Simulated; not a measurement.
**MnS (F-43m): energies of magnetic orders**

Aim: at the geometry relaxed with parallel moments, start MnS (F-43m) in several magnetic orders and compare their energies.

Program: an electronic-structure code. Level of theory: DFT PBE+U (U_eff = 3.9 eV on Mn 3d), scalar-relativistic, plane waves, PAW. These are calculated values, not measurements.

## Step 1: The system as given

The structure is cubic, space group F-43m (No. 216). The conventional cell has a = 5.746 Å, b = 5.746 Å, c = 5.746 Å, α = 90.00°, β = 90.00°, γ = 90.00°. Mn (site symmetry -43m) is surrounded by 4 S at 2.49 Å. S (site symmetry -43m) has 4 Mn at 2.49 Å as nearest neighbours.

Structure file:

```cif
data_structure
_symmetry_space_group_name_H-M 'F-43m'
_symmetry_Int_Tables_number 216
_cell_length_a 5.7463
_cell_length_b 5.7463
_cell_length_c 5.7463
_cell_angle_alpha 90.000
_cell_angle_beta 90.000
_cell_angle_gamma 90.000
_cell_volume 189.74
loop_
_atom_site_label
_atom_site_type_symbol
_atom_site_symmetry_multiplicity
_atom_site_Wyckoff_symbol
_atom_site_fract_x
_atom_site_fract_y
_atom_site_fract_z
_atom_site_occupancy
Mn1 Mn 4 a 0.00000 0.00000 0.00000 1
S1 S 4 d 0.25000 0.25000 0.75000 1
```

An earlier run at PBE+U (U_eff = 3.9 eV on Mn 3d) left this cell at 23.717 Å³/atom and -0.04 GPa (8×8×8 mesh).

## Step 2: Coarse mesh, to find the state of the open shells

File input.yaml:

```yaml
crystal:
  lattice:
    - [0.0, 2.8731258386, -2.8731258386]
    - [0.0, 2.8731258386, 2.8731258386]
    - [5.7462516772, 0.0, 0.0]
  atoms:
    - { symbol: Mn, position: [0.0, 0.0, 0.0], spin: 5.0 }
    - { symbol: S, position: [0.0, 0.5, 0.25] }
    - { symbol: Mn, position: [0.5, 0.5, 0.5], spin: -5.0 }
    - { symbol: S, position: [0.5, 1.0, 0.75] }
basis:
  ecutwfc: 420
  ecutrho_ratio: 4
kpoints:
  mp_grid: { grid: [4, 4, 3] }
hamiltonian:
  xc: pbe
  hubbard: { sites: [{ species: Mn, l: d, u_eff: 3.9 }] }
scf:
  occupations: { method: gaussian, width: 0.05 }
output:
  forces: true
  stress: true
  eigenvalues: true
  populations: true
  hubbard: { sites: [{ species: Mn, l: d }] }
magnetization:
  spin_polarized: true
```

The run is started by

```bash
$ dft run input.yaml --threads 4 --pin off --max-ram 10240MiB --backend cpu --events-out ev --progress --plain --runs-dir out
```

The log of the run:

```text
Warning: RAYON_NUM_THREADS=4 ignored (pool sized by the plan → 4); use --threads N
Mn: projections on atomic orbitals take those of the free atom [Ne] 3s2 3p6 3d5 4s2, of charge +0.00 (hamiltonian.pseudopotentials.projection_atoms); the dataset's partial waves leave at most 9.0e-7 of an orbital's norm unspanned inside its sphere
S: projections on atomic orbitals take those of the free atom [Ne] 3s2 3p4, of charge +0.00 (hamiltonian.pseudopotentials.projection_atoms); the dataset's partial waves leave at most 1.6e-7 of an orbital's norm unspanned inside its sphere
Engine: dft, aarch64-unknown-linux-gnu
Pseudopotentials: kind: paw
Pseudopotential: Mn, paw, valence charge 15, recommended cutoff 420 eV (normal), Mn.paw
Pseudopotential: S, paw, valence charge 6, recommended cutoff 420 eV (normal), S.paw
Functional definition: PBE
  parameter kappa = 0.804
  parameter beta = 0.06672455060314922
  exchange = pbe_x(kappa = kappa, mu = beta*pi^2/3)
  correlation = pbe_c(beta = beta)
Crystal: 4 atoms, lattice volume = 94.869 Å³
Basis set: ecut = 420 eV, 1875 PW (Γ), exchange–correlation on 60×60×80 points (8 copies of the dense FFT grid, shifted against one another)
Bands: 32, of which v1, the nominal top of the filled ones, is band 21 counted from 1 (20 counted from 0)
Symmetry: 8 space group operations
Space group: P-4m2 (ITA 115), of the structure as read, at distance tolerance 4.6e-5 Å
Magnetic group: BNS 115.290 (UNI 950), of the structure as read, at distance tolerance 4.6e-5 Å
k-points: 12 of 48 (time reversal used)
Non-local potential: Mn, projectors of the file, l = 0: 3, l = 1: 2, l = 2: 3, l = 3: 1
Non-local potential: S, projectors of the file, l = 0: 2, l = 1: 2, l = 2: 2
PAW form: soft (Blöchl's): semilocal exchange-correlation on the pseudo side does not see the compensation charge
PAW one-centre angular grid: Mn, 590 points (default); XC on 64 Gauss nodes
PAW one-centre angular grid: S, 110 points (default); XC on 64 Gauss nodes
Initial density: superposition of atomic densities (chi_scale 0.1, normalization cell, long waves kept (reshape's long-wave potential 0.00 eV rms))
Starting moments: Σ|m| = 10 μB on 2 of 4 sites
Starting magnetic order: antiferromagnet; a translation exchanges its spin sublattices: spin-degenerate at every k-point
Initial wavefunctions: pseudopotential atomic-orbital guess
Functional: x = pbe(κ = 0.804, μ = 0.2195149727645171), c = pbe(β = 0.06672455060314922)
SCF iter   1: F=—  HF=-9602.637435 eV  |F-HF|=—  |Δ(HF+E_count)|=         —  Δρ=3.78e-2 (↑3.78e-2 ↓3.78e-2)  dr2=4.13e0  dr2_m=1.35e-1  M=0.000 μB ∫|m|=9.506 μB  β_m=1.00  ethr=3.10e-3  ⟨swp⟩=5.5  Hψ=1567  notcnv=0
preconditioner: auto → Resta (q_TF=auto, 2.382 Å⁻¹)  ε∞=4.9  [insulator: Δε(μ)=2.698 eV  Ē_g=9.791 eV  σ=0.050 eV  W_gap=1.00  n_scr=20 (ndim 8)  ℏωp=19.4 eV  f_vac=0.002  D(μ)=0.00/eV (n_scr^D=0)  ε∞_Penn≈4.9]
spin=Collinear: Resta preconditioning applied to the charge; magnetization (m = ρ↑ − ρ↓) channel mixes plain (no charge-response kernel on spin).
SCF iter   2: F=—  HF=-9602.710375 eV  |F-HF|=—  |Δ(HF+E_count)|=   7.29e-2  Δρ=1.58e-2 (↑1.58e-2 ↓1.58e-2)  dr2=9.47e-1  dr2_m=1.99e-2  M=0.000 μB ∫|m|=9.640 μB  β_m=1.00  ethr=3.10e-3  ⟨swp⟩=2.9  Hψ=776  notcnv=0  defer=56
SCF iter   3: F=—  HF=-9602.561150 eV  |F-HF|=—  |Δ(HF+E_count)|=   1.49e-1  Δρ=6.93e-3 (↑6.93e-3 ↓6.93e-3)  dr2=1.94e-1  dr2_m=5.78e-3  M=0.000 μB ∫|m|=9.709 μB  β_m=1.00  ethr=2.25e-3  ⟨swp⟩=2.2  Hψ=683  notcnv=0  defer=53
SCF iter   4: F=—  HF=-9602.562711 eV  |F-HF|=—  |Δ(HF+E_count)|=   1.56e-3  Δρ=2.49e-3 (↑2.49e-3 ↓2.49e-3)  dr2=1.40e-2  dr2_m=1.09e-3  M=0.000 μB ∫|m|=9.746 μB  β_m=1.00  ethr=4.62e-4  ⟨swp⟩=2.1  Hψ=551  notcnv=0  defer=53
SCF iter   5: F=—  HF=-9602.576327 eV  |F-HF|=—  |Δ(HF+E_count)|=   1.36e-2  Δρ=1.34e-3 (↑1.34e-3 ↓1.34e-3)  dr2=4.74e-3  dr2_m=9.59e-5  M=0.000 μB ∫|m|=9.752 μB  β_m=1.00  ethr=3.32e-5  ⟨swp⟩=2.4  Hψ=620  notcnv=0  defer=53
SCF iter   6: F=—  HF=-9602.580977 eV  |F-HF|=—  |Δ(HF+E_count)|=   4.65e-3  Δρ=5.07e-4 (↑5.07e-4 ↓5.07e-4)  dr2=4.71e-4  dr2_m=1.47e-5  M=0.000 μB ∫|m|=9.752 μB  β_m=1.00  ethr=1.13e-5  ⟨swp⟩=2.0  Hψ=557  notcnv=0  defer=53
SCF iter   7: F=—  HF=-9602.581768 eV  |F-HF|=—  |Δ(HF+E_count)|=   7.92e-4  Δρ=3.24e-4 (↑3.24e-4 ↓3.24e-4)  dr2=1.43e-4  dr2_m=3.71e-5  M=0.000 μB ∫|m|=9.749 μB  β_m=0.30  ethr=1.12e-6  ⟨swp⟩=2.0  Hψ=574  notcnv=0  defer=53
Mixer restart at iter 7: flushing history
spin-set hold released at iteration 7 (site moments contracting): the magnetisation degrees of freedom join the quasi-Newton model from the next iteration; the mixer history was flushed
SCF iter   8: F=—  HF=-9602.581924 eV  |F-HF|=—  |Δ(HF+E_count)|=   1.56e-4  Δρ=3.25e-4 (↑3.25e-4 ↓3.25e-4)  dr2=1.02e-4  dr2_m=5.68e-5  M=0.000 μB ∫|m|=9.746 μB  β_m=0.65  ethr=3.41e-7  ⟨swp⟩=2.0  Hψ=560  notcnv=0  defer=53
SCF iter   9: F=—  HF=-9602.582558 eV  |F-HF|=—  |Δ(HF+E_count)|=   6.34e-4  Δρ=2.21e-4 (↑2.21e-4 ↓2.21e-4)  dr2=1.62e-5  dr2_m=3.71e-5  M=0.000 μB ∫|m|=9.740 μB  β_m=0.81  ethr=2.42e-7  ⟨swp⟩=2.0  Hψ=641  notcnv=0  defer=53
SCF iter  10: F=—  HF=-9602.582583 eV  |F-HF|=—  |Δ(HF+E_count)|=   2.46e-5  Δρ=8.10e-5 (↑8.10e-5 ↓8.10e-5)  dr2=2.13e-5  dr2_m=1.54e-7  M=0.000 μB ∫|m|=9.739 μB  β_m=0.72  ethr=3.86e-8  ⟨swp⟩=2.0  Hψ=636  notcnv=0  defer=53
SCF iter  11: F=—  HF=-9602.582580 eV  |F-HF|=—  |Δ(HF+E_count)|=   3.05e-6  Δρ=2.73e-5 (↑2.73e-5 ↓2.73e-5)  dr2=1.67e-6  dr2_m=2.25e-7  M=0.000 μB ∫|m|=9.739 μB  β_m=0.83  ethr=3.86e-8  ⟨swp⟩=2.0  Hψ=559  notcnv=0  defer=53
SCF iter  12: F=—  HF=-9602.582582 eV  |F-HF|=—  |Δ(HF+E_count)|=   2.23e-6  Δρ=6.78e-6 (↑6.78e-6 ↓6.78e-6)  dr2=2.85e-7  dr2_m=5.75e-10  M=0.000 μB ∫|m|=9.739 μB  β_m=0.92  ethr=3.99e-9  ⟨swp⟩=2.0  Hψ=467  notcnv=0  defer=53
SCF iter  13: F=-9602.582583 eV  HF=-9602.582583 eV  |F-HF|=7.97e-9  |Δ(HF+E_count)|=   7.06e-7  Δρ=1.74e-6 (↑1.74e-6 ↓1.74e-6)  dr2=1.18e-8  dr2_m=2.04e-10  M=0.000 μB ∫|m|=9.739 μB  ethr=2.38e-10  ⟨swp⟩=9.4  Hψ=2017  notcnv=0
SCF 1 converged in 13 iterations: F = -9602.582583 eV  dr2 = 1.18e-8
SCF converged after 13 iterations
Magnetization: 0.0000 μB (21.0000 up, 21.0000 down)
Absolute magnetization: 9.7388 μB (∫|ρ↑−ρ↓|, with the PAW one-centre terms)
Spin contamination: 4.9588 ħ² per cell (⟨S²⟩ above its minimum at these occupations)
Per-site moments (μB) at R_I (Å): [(4.3641269823371145, 1.0263824853550412), (-1.3151435962438274e-16, 1.0263824853550412), (-4.3641269823371145, 1.0263824853550412), (2.643784000757662e-16, 1.0263824853550412)]
Free energy (F): -9602.582583 eV
Harris-Foulkes:  -9602.582583 eV  (|F-HF|=7.97e-9)
Internal energy: -9602.582583 eV  (E = F + TS)
E sigma→0 (E₀):  -9602.582583 eV
Fermi energy:    6.445950 eV
--- Per-component energies (eV) ---
  E_band       = -771.529872
  E_kinetic    = 805.366849
  E_local      = -5725.461970  (includes V_loc(G=0)·N_el)
  E_nonlocal   = 560.797158
  E_hartree    = 2343.388756
  E_xc         = -414.243659
  E_vxc        = -455.826936  (∫ρ·V_xc dr)
  E_hubbard    = 1.121012  (on-site DFT+U / exact-exchange correction)
  E_vhub       = -18.227200  (the Hubbard potential's part of the band-sum identity)
  E_paw        = -3813.118673  (= ΣΔE_a)
  E_vpaw       = -624.947049  (= ΣTr[D̂ρ^β])
  E_aug_tail   = -0.000016  (compensation charges beyond the density's cutoff)
  E_ewald      = -3360.432039
  E_smearing   = -0.000000  (= −TS)
  E_closure    = 0.000000  (closes the sum)
  Σ components = -9602.582583   (vs F -9602.582583, Δ=0.00e0)
--- Forces (eV/Å), atoms counted from 1 ---
  atom   1  Mn     0.00000000     0.00000000    -0.00000000
  atom   2  S     -0.00000000    -0.00000000     0.00000000
  atom   3  Mn     0.00000000     0.00000000     0.00000000
  atom   4  S      0.00000000     0.00000000     0.00000000
  max |Σ_I F_I| component: 3.69e-18 eV/Å
--- Stress (GPa, compression-positive) ---
       -1.626828      -0.000000      -0.000000
        0.000000      -1.250977       0.000000
       -0.000000       0.000000      -1.250977
  P = ⅓ Tr σ = -1.3763 GPa (-13.763 kbar)
--- Band table (eV; the first three rows and the last of 24) ---
  k-point 0 ↑: bands = ["-75.8068", "-70.8961", "-44.5469", "-44.5393", "-44.5393", "-39.7241", "-39.7241", "-39.7223", "-6.6775", "-5.9519", "0.6113", "0.6586", "0.6586", "0.8224", "1.2794", "2.3870", "3.5246", "3.5246", "4.8886", "5.1614", "5.1614", "7.7298", "8.7394", "8.9049", "9.3133", "10.0443", "10.0443", "10.8492", "11.6763", "12.7316", "12.7316", "12.7914"]
  k-point 1 ↑: bands = ["-75.8068", "-70.8961", "-44.5469", "-44.5393", "-44.5393", "-39.7241", "-39.7241", "-39.7222", "-6.5078", "-6.1450", "0.5196", "0.6411", "0.6411", "0.8328", "1.2799", "2.6781", "3.6140", "3.6140", "4.3079", "5.0936", "5.0936", "8.7083", "9.0206", "9.3109", "9.4123", "9.8371", "9.8371", "10.3826", "11.5685", "12.2154", "13.5201", "13.5201"]
  k-point 2 ↑: bands = ["-75.8068", "-70.8961", "-44.5468", "-44.5398", "-44.5392", "-39.7249", "-39.7241", "-39.7222", "-6.4913", "-5.9679", "0.5501", "0.6837", "0.8914", "1.0139", "1.1669", "2.2800", "2.9378", "3.7984", "3.9997", "4.6174", "5.0755", "8.6675", "9.0345", "9.3176", "9.4036", "9.7637", "9.9275", "11.0382", "12.2482", "12.5945", "13.1014", "13.2604"]
  k-point 11 ↓: bands = ["-75.8068", "-70.8961", "-44.5466", "-44.5403", "-44.5403", "-39.7257", "-39.7257", "-39.7219", "-5.9524", "-5.9524", "0.6047", "0.9441", "1.0293", "1.2799", "1.2799", "2.2078", "2.5685", "3.3383", "3.4600", "3.4600", "3.5998", "8.5886", "8.5886", "9.1533", "9.2979", "9.3940", "11.2539", "11.2539", "11.8700", "12.6826", "14.4508", "14.4668"]
Occupation matrices written to <dir>
--- Löwdin populations: 4 sites ---
  site symbol       q [e]    m [muB]
     0     Mn     13.8470     4.7369
     1      S      7.0095    -0.0000
     2     Mn     13.8470    -4.7369
     3      S      7.0095    -0.0000
  spilling = 0.006833 (of n_electrons = 42.000000)
--- Occupation matrices: 2 shells (run DFT+U table (all-electron-ortho-atomic); ε = 3.93e-4) ---
  Mn0 d_3D: site group Td (-43m); on the run's cell D2d (-42m)
  Mn0 d_3D up     Tr n = 4.9713  λ = 0.992 0.993 0.993 0.997 0.997  [yz 1.00 (T2 1.00) T2(1.00)/B2(1.00) | 2× xz 0.50 (T2 1.00) T2(1.00)/E(1.00) | 2× z2 0.50 (E 1.00) E(1.00)/A1(0.50)]
  Mn0 d_3D dn     Tr n = 0.2772  λ = 0.024 0.027 0.074 0.074 0.079  [x2-y2 0.75 (E 1.00) E(1.00)/A1(1.00) | z2 0.75 (E 1.00) E(1.00)/B1(1.00) | 2× xz 0.50 (T2 1.00) T2(1.00)/E(1.00) | yz 1.00 (T2 1.00) T2(1.00)/B2(1.00)]
  Mn2 d_3D: site group Td (-43m); on the run's cell D2d (-42m)
  Mn2 d_3D up     Tr n = 0.2772  λ = 0.024 0.027 0.074 0.074 0.079  [x2-y2 0.75 (E 1.00) E(1.00)/A1(1.00) | z2 0.75 (E 1.00) E(1.00)/B1(1.00) | 2× xz 0.50 (T2 1.00) T2(1.00)/E(1.00) | yz 1.00 (T2 1.00) T2(1.00)/B2(1.00)]
  Mn2 d_3D dn     Tr n = 4.9713  λ = 0.992 0.993 0.993 0.997 0.997  [yz 1.00 (T2 1.00) T2(1.00)/B2(1.00) | 2× xz 0.50 (T2 1.00) T2(1.00)/E(1.00) | 2× z2 0.50 (E 1.00) E(1.00)/A1(0.50)]
  Tr n, λ and their labels are of the run-group-symmetrised matrices; stabiliser: 16 of 32 elements of G0×{1,Θ} (closed), max defect 2.0e-15 at τ = 8.3e-5
```

Wall time 2.5 s (4 threads of Arm Neoverse V2, shared host); peak memory 0.4 GiB.

In short: volume 23.717 Å³/atom, pressure -1.38 GPa, gap on the mesh 2.57 eV, moments in the atoms' spheres Mn 4.36, -4.36 μB.

## Step 3: Antiferromagnetic, propagation vector (1, 0, 0)

Changes to input.yaml since step 2:

```diff
@@ -14,3 +14,3 @@
 kpoints:
-  mp_grid: { grid: [4, 4, 3] }
+  mp_grid: { grid: [6, 6, 4] }
 hamiltonian:
@@ -20,2 +20,3 @@
   occupations: { method: gaussian, width: 0.05 }
+  lower_state_search: "off"
 output:
@@ -28 +29,7 @@
   spin_polarized: true
+checkpoint:
+  read: start.run
+  write: ck
+  compress: false
+  write_wavefunctions: false
+  write_every: 100000
```

start.run holds the state that an earlier run reached from these same starting moments.

The run is started by

```bash
$ dft run input.yaml --threads 4 --pin off --max-ram 10240MiB --backend cpu --events-out ev --progress --plain --runs-dir out
```

The log of the run:

```text
Warning: RAYON_NUM_THREADS=4 ignored (pool sized by the plan → 4); use --threads N
Mn: projections on atomic orbitals take those of the free atom [Ne] 3s2 3p6 3d5 4s2, of charge +0.00 (hamiltonian.pseudopotentials.projection_atoms); the dataset's partial waves leave at most 9.0e-7 of an orbital's norm unspanned inside its sphere
S: projections on atomic orbitals take those of the free atom [Ne] 3s2 3p4, of charge +0.00 (hamiltonian.pseudopotentials.projection_atoms); the dataset's partial waves leave at most 1.6e-7 of an orbital's norm unspanned inside its sphere
[... 9 set-up lines as earlier in the session ...]
Crystal: 4 atoms, lattice volume = 94.869 Å³
Basis set: ecut = 420 eV, 1875 PW (Γ), exchange–correlation on 60×60×80 points (8 copies of the dense FFT grid, shifted against one another)
Bands: 32, of which v1, the nominal top of the filled ones, is band 21 counted from 1 (20 counted from 0)
[... 2 set-up lines as earlier in the session ...]
Magnetic group: BNS 115.290 (UNI 950), of the structure as read, at distance tolerance 4.6e-5 Å
k-points: 30 of 144 (time reversal used)
[... 5 set-up lines as earlier in the session ...]
Initial density: read from a saved state, or passed on in memory by an earlier SCF of this step, an earlier step, the calling program or the single point that the run made first
Stability of the state it starts from, as read at its close in the collinear treatment: not read negative (Ritz values of 1 − χ₀K, real part plus size of imaginary part, from 0.91 to 0.95, by its mixing steps under the symmetry group of the SCF that read it); its run was given moments
Starting moments: Σ|m| = 10 μB on 2 of 4 sites; this step starts from the density that it was given
[... 2 set-up lines as earlier in the session ...]
the translation (0.5, 0.5, 0.5) carries every atom to within crystal.symmetry.tolerance of an atom of its element with the starting moment reversed, but both spin channels are solved: the run starts from a saved state that isn't shown to keep it, or this solve from the single point that its walk made first
iter 1 solved again at ethr=1.55e-7 eV; its pass at ethr=3.10e-3 eV (dr2=6.52e-5 eV) is discarded
SCF iter   1: F=—  HF=-9602.592270 eV  |F-HF|=—  |Δ(HF+E_count)|=         —  Δρ=9.41e-5 (↑9.41e-5 ↓9.41e-5)  dr2=2.66e-5  dr2_m=3.04e-6  M=0.000 μB ∫|m|=9.742 μB  β_m=0.30  ethr=1.55e-7  ⟨swp⟩=3.0  Hψ=12716  notcnv=0
preconditioner: auto → Resta (q_TF=auto, 2.382 Å⁻¹)  ε∞=5.0  [insulator: Δε(μ)=2.568 eV  Ē_g=9.775 eV  σ=0.050 eV  W_gap=1.00  n_scr=20 (ndim 8)  ℏωp=19.4 eV  f_vac=0.059  D(μ)=0.00/eV (n_scr^D=0)  ε∞_Penn≈5.0]
spin=Collinear: Resta preconditioning applied to the charge; magnetization (m = ρ↑ − ρ↓) channel mixes plain (no charge-response kernel on spin).
SCF iter   2: F=—  HF=-9602.592269 eV  |F-HF|=—  |Δ(HF+E_count)|=   5.10e-7  Δρ=6.84e-5 (↑6.84e-5 ↓6.84e-5)  dr2=1.25e-5  dr2_m=1.83e-6  M=0.000 μB ∫|m|=9.742 μB  β_m=0.64  ethr=6.34e-8  ⟨swp⟩=1.0  Hψ=1920  notcnv=0
SCF iter   3: F=—  HF=-9602.592272 eV  |F-HF|=—  |Δ(HF+E_count)|=   2.76e-6  Δρ=1.41e-5 (↑1.41e-5 ↓1.41e-5)  dr2=5.01e-7  dr2_m=8.85e-8  M=0.000 μB ∫|m|=9.743 μB  β_m=0.82  ethr=2.97e-8  ⟨swp⟩=2.0  Hψ=2700  notcnv=0
SCF iter   4: F=-9602.592273 eV  HF=-9602.592273 eV  |F-HF|=2.12e-8  |Δ(HF+E_count)|=   5.37e-7  Δρ=4.08e-6 (↑4.08e-6 ↓4.05e-6)  dr2=6.35e-8  dr2_m=2.55e-9  M=0.000 μB ∫|m|=9.743 μB  ethr=2.38e-10  ⟨swp⟩=5.3  Hψ=7963  notcnv=0
SCF 1 converged in 4 iterations: F = -9602.592273 eV  dr2 = 6.35e-8
SCF converged after 4 iterations
Magnetization: 0.0000 μB (21.0000 up, 21.0000 down)
Absolute magnetization: 9.7426 μB (∫|ρ↑−ρ↓|, with the PAW one-centre terms)
Spin contamination: 4.9594 ħ² per cell (⟨S²⟩ above its minimum at these occupations)
Per-site moments (μB) at R_I (Å): [(4.364773772041004, 1.0263824853550412), (-2.194074302932969e-8, 1.0263824853550412), (-4.364773840630222, 1.0263824853550412), (-2.1940742667207986e-8, 1.0263824853550412)]
Free energy (F): -9602.592273 eV
Harris-Foulkes:  -9602.592273 eV  (|F-HF|=2.12e-8)
Internal energy: -9602.592273 eV  (E = F + TS)
E sigma→0 (E₀):  -9602.592273 eV
Fermi energy:    6.443608 eV
--- Per-component energies (eV) ---
  E_band       = -771.639106
  E_kinetic    = 805.287577
  E_local      = -5725.271303  (includes V_loc(G=0)·N_el)
  E_nonlocal   = 560.789290
  E_hartree    = 2343.243115
  E_xc         = -414.231685
  E_vxc        = -455.811823  (∫ρ·V_xc dr)
  E_hubbard    = 1.119506  (on-site DFT+U / exact-exchange correction)
  E_vhub       = -18.227758  (the Hubbard potential's part of the band-sum identity)
  E_paw        = -3813.096718  (= ΣΔE_a)
  E_vpaw       = -624.910045  (= ΣTr[D̂ρ^β])
  E_aug_tail   = -0.000016  (compensation charges beyond the density's cutoff)
  E_ewald      = -3360.432039
  E_smearing   = -0.000000  (= −TS)
  E_closure    = 0.000000  (closes the sum)
  Σ components = -9602.592273   (vs F -9602.592273, Δ=0.00e0)
--- Forces (eV/Å), atoms counted from 1 ---
  atom   1  Mn     0.00000000    -0.00000000     0.00000000
  atom   2  S      0.00000012    -0.00000000     0.00000000
  atom   3  Mn     0.00000000     0.00000000     0.00000000
  atom   4  S     -0.00000012     0.00000000     0.00000000
  max |Σ_I F_I| component: 5.20e-18 eV/Å
--- Stress (GPa, compression-positive) ---
       -1.605673       0.000000      -0.000000
        0.000000      -1.291391       0.000000
        0.000000       0.000000      -1.291391
  P = ⅓ Tr σ = -1.3962 GPa (-13.962 kbar)
--- Band table (eV; the first three rows and the last of 60) ---
[... 4 lines left out ...]
Occupation matrices written to <dir>
--- Löwdin populations: 4 sites ---
  site symbol       q [e]    m [muB]
     0     Mn     13.8472     4.7378
     1      S      7.0087    -0.0000
     2     Mn     13.8472    -4.7378
     3      S      7.0087    -0.0000
  spilling = 0.006862 (of n_electrons = 42.000000)
--- Occupation matrices: 2 shells (run DFT+U table (all-electron-ortho-atomic); ε = 9.34e-4) ---
  Mn0 d_3D: site group Td (-43m); on the run's cell D2d (-42m)
  Mn0 d_3D up     Tr n = 4.9712  λ = 0.992 0.993 0.993 0.997 0.997  [yz 1.00 (T2 1.00) T2(1.00)/B2(1.00) | 2× xz 0.50 (T2 1.00) T2(1.00)/E(1.00) | 2× z2 0.50 (E 1.00) E(1.00)/A1(0.50)]
  Mn0 d_3D dn     Tr n = 0.2767  λ = 0.024 0.027 0.073 0.073 0.079  [x2-y2 0.75 (E 1.00) E(1.00)/A1(1.00) | z2 0.75 (E 1.00) E(1.00)/B1(1.00) | 2× xz 0.50 (T2 1.00) T2(1.00)/E(1.00) | yz 1.00 (T2 1.00) T2(1.00)/B2(1.00)]
  Mn2 d_3D: site group Td (-43m); on the run's cell D2d (-42m)
  Mn2 d_3D up     Tr n = 0.2767  λ = 0.024 0.027 0.073 0.073 0.079  [x2-y2 0.75 (E 1.00) E(1.00)/A1(1.00) | z2 0.75 (E 1.00) E(1.00)/B1(1.00) | 2× xz 0.50 (T2 1.00) T2(1.00)/E(1.00) | yz 1.00 (T2 1.00) T2(1.00)/B2(1.00)]
  Mn2 d_3D dn     Tr n = 4.9712  λ = 0.992 0.993 0.993 0.997 0.997  [yz 1.00 (T2 1.00) T2(1.00)/B2(1.00) | 2× xz 0.50 (T2 1.00) T2(1.00)/E(1.00) | 2× z2 0.50 (E 1.00) E(1.00)/A1(0.50)]
  Tr n, λ and their labels are of the run-group-symmetrised matrices; stabiliser: 16 of 32 elements of G0×{1,Θ} (closed), max defect 8.7e-8 at τ = 2.0e-4
```

Wall time 4.4 s (4 threads of Arm Neoverse V2, shared host); peak memory 0.47 GiB.

Result: volume 23.717 Å³/atom, pressure -1.40 GPa, mesh gap 2.57 eV, moments in the atoms' spheres Mn 4.36, -4.36 μB.

In this order, neighbours among magnetic atoms: 4 of 12 parallel, 6 of 6 parallel (shell by shell, nearest first).

(Continued in part 2 of 3.)
